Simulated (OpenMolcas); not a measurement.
**Pt⁴⁺ among point charges: CASSCF and CASPT2 levels and susceptibility**

Aim: the splitting of the states of Pt⁴⁺ in the field of 6 point charges, its lowest levels with spin-orbit coupling and its magnetic susceptibility.

The numbers are computed with OpenMolcas 26.06 (state-averaged CASSCF and CASPT2, spin-orbit coupling by RASSI with atomic mean-field integrals), except any that are marked as measured or tabulated.

### 1 The atom as given

| Quantity | Value |
| --- | --- |
| Species | Pt⁴⁺ (platinum, Z = 78, 74 electrons) |
| Basis | ANO-RCC-VTZP [8s7p5d3f1g], 84 functions |
| Scalar Hamiltonian | DKH2, point nucleus |
| Inactive shells | 1s 2s 2p 3s 3p 3d 4s 4p 4d 4f 5s 5p |
| Active space | 6 electrons in 5 orbitals (5d) |
| Some configurations of this space | 5d6 |
| Orbitals | optimised for each spin and parity, averaged over all roots |

The outer shells:

5d6
```
5d [↑↓][↑ ][↑ ][↑ ][↑ ]
```

The ion sits among 6 point charges of -0.85 e arranged as a trigonal prism (D3h), 2.06 Å from the ion, with a polar angle of 52.0° against the regular 49.1°.

The work runs as a chain of OpenMolcas steps in one folder; each step below is one input file. Labels, J, g values, rates, χT and fits are worked out afterwards by a script from the matrices that RASSI stores.

### 2 GATEWAY and SEWARD: basis and integrals

Contents of a.inp:

```
&GATEWAY
Coord
1

Pt 0.0 0.0 0.0
Basis=ANO-RCC-VTZP
Group=NoSym
NoMove
AngMom=0.0 0.0 0.0
AMFI
XField
6 Angstrom 0
1.624320 0.000000 1.266959 -0.850000
-0.812160 1.406702 1.266959 -0.850000
-0.812160 -1.406702 1.266959 -0.850000
1.624320 0.000000 -1.266959 -0.850000
-0.812160 1.406702 -1.266959 -0.850000
-0.812160 -1.406702 -1.266959 -0.850000
&SEWARD
```

The program printed:

```text
Basis set label: PT.ANO-RCC...8S7P5D3F1G.

      Electronic valence basis set:
      ------------------
      Associated Effective Charge  78.000000 au
      Associated Actual Charge     78.000000 au
      Nuclear Model: Point charge

      Shell  nPrim  nBasis  Cartesian Spherical Contaminant
         s      24       8        X
         p      21       7        X
         d      15       5                 X
         f      11       3                 X
         g       4       1                 X
                  Relativistic Douglas-Kroll-Hess integrals:
                    - DKH order of Hamiltonian: 2
                    - DKH order of Properties : 0
                  Atomic mean-field integrals
```

### 3 CASSCF: quintets, 5 roots

Contents of a.inp:

```
&RASSCF
FileOrb=start.orb
Symmetry=1
Spin=5
nActEl=6 0 0
Inactive=34
Ras2=5
CIRoot=5 5 1
SDav=5
CIMx=300
Iter=120 100
PrWF=0.3
OrbListing=Nothing
MaxOrb=0
>>> COPY $Project.JobIph JOB001
```

start.orb holds the contracted functions of the basis, ordered by shell, or the orbitals of the step before.

The program printed, cut to the lines that bear on the results:

```text
[...]
      Number of active orbitals                  5
[...]
      Spin quantum number                      2.0
[...]
      Active orbitals                            5
[...]
      Number of CSFs                             5
      Number of root(s) required                 5
[...]
      Convergence after  9 iterations
[...]
      Natural orbitals and occupation numbers for root  1
      sym 1:   2.000000   1.000000   1.000000   1.000000   1.000000
      Natural orbitals and occupation numbers for root  2
      sym 1:   2.000000   1.000000   1.000000   1.000000   1.000000
      Natural orbitals and occupation numbers for root  3
      sym 1:   1.000000   1.000000   2.000000   1.000000   1.000000
::    RASSCF root number  1 Total energy: -18397.63538981
::    RASSCF root number  2 Total energy: -18397.63538981
::    RASSCF root number  3 Total energy: -18397.63421640
::    RASSCF root number  4 Total energy: -18397.62522494
::    RASSCF root number  5 Total energy: -18397.62522494
```

### 4 Reference wave functions, triplets, 45 roots

Contents of a.inp:

```
&RASSCF
FileOrb=start.orb
Symmetry=1
Spin=3
nActEl=6 0 0
Inactive=34
Ras2=5
CIRoot=45 45 1
SDav=45
CIMx=300
Iter=120 100
PrWF=0.3
OrbListing=Nothing
MaxOrb=0
>>> COPY $Project.JobIph JOB002
```

The program printed, cut to the lines that bear on the results:

```text
[...]
      Number of active orbitals                  5
[...]
      Spin quantum number                      1.0
[...]
      Active orbitals                            5
[...]
      Number of CSFs                            45
      Number of root(s) required                45
[...]
      Convergence after  7 iterations
[...]
      Natural orbitals and occupation numbers for root  1
      sym 1:   0.707036   1.368915   1.848099   0.707035   1.368915
      Natural orbitals and occupation numbers for root  2
      sym 1:   0.707220   1.369042   1.847477   0.707220   1.369042
      Natural orbitals and occupation numbers for root  3
      sym 1:   1.001496   1.209210   1.581533   0.998514   1.209247
::    RASSCF root number  1 Total energy: -18397.54985910
::    RASSCF root number  2 Total energy: -18397.54981418
::    RASSCF root number  3 Total energy: -18397.54610880
[...]
::    RASSCF root number 27 Total energy: -18397.51854152
::    RASSCF root number 28 Total energy: -18397.51854152
::    RASSCF root number 29 Total energy: -18397.51653569
::    RASSCF root number 30 Total energy: -18397.51651363
```

### 5 CASSCF: singlets, 50 roots

Contents of a.inp:

```
&RASSCF
FileOrb=start.orb
Symmetry=1
Spin=1
nActEl=6 0 0
Inactive=34
Ras2=5
CIRoot=50 50 1
SDav=50
CIMx=300
Iter=120 100
PrWF=0.3
OrbListing=Nothing
MaxOrb=0
>>> COPY $Project.JobIph JOB003
```

The program printed, cut to the lines that bear on the results:

```text
[...]
      Number of active orbitals                  5
[...]
      Spin quantum number                      0.0
[...]
      Active orbitals                            5
[...]
      Number of CSFs                            50
      Number of root(s) required                50
[...]
      Convergence after  7 iterations
[...]
      Natural orbitals and occupation numbers for root  1
      sym 1:   0.602007   1.749195   1.523396   0.602007   1.523396
      Natural orbitals and occupation numbers for root  2
      sym 1:   0.628051   1.887100   1.121305   0.901557   1.461987
      Natural orbitals and occupation numbers for root  3
      sym 1:   1.120842   0.628051   1.886727   0.901557   1.462823
::    RASSCF root number  1 Total energy: -18397.50808658
::    RASSCF root number  2 Total energy: -18397.50590715
::    RASSCF root number  3 Total energy: -18397.50590714
[...]
::    RASSCF root number 27 Total energy: -18397.45516074
::    RASSCF root number 28 Total energy: -18397.45516074
::    RASSCF root number 29 Total energy: -18397.43813386
::    RASSCF root number 30 Total energy: -18397.43715115
```

(Part 1 of 2 ends here.)

Of two timed runs behind this, the shorter took 26 s of wall time and the longer 46 s, on one thread (processor not recorded).
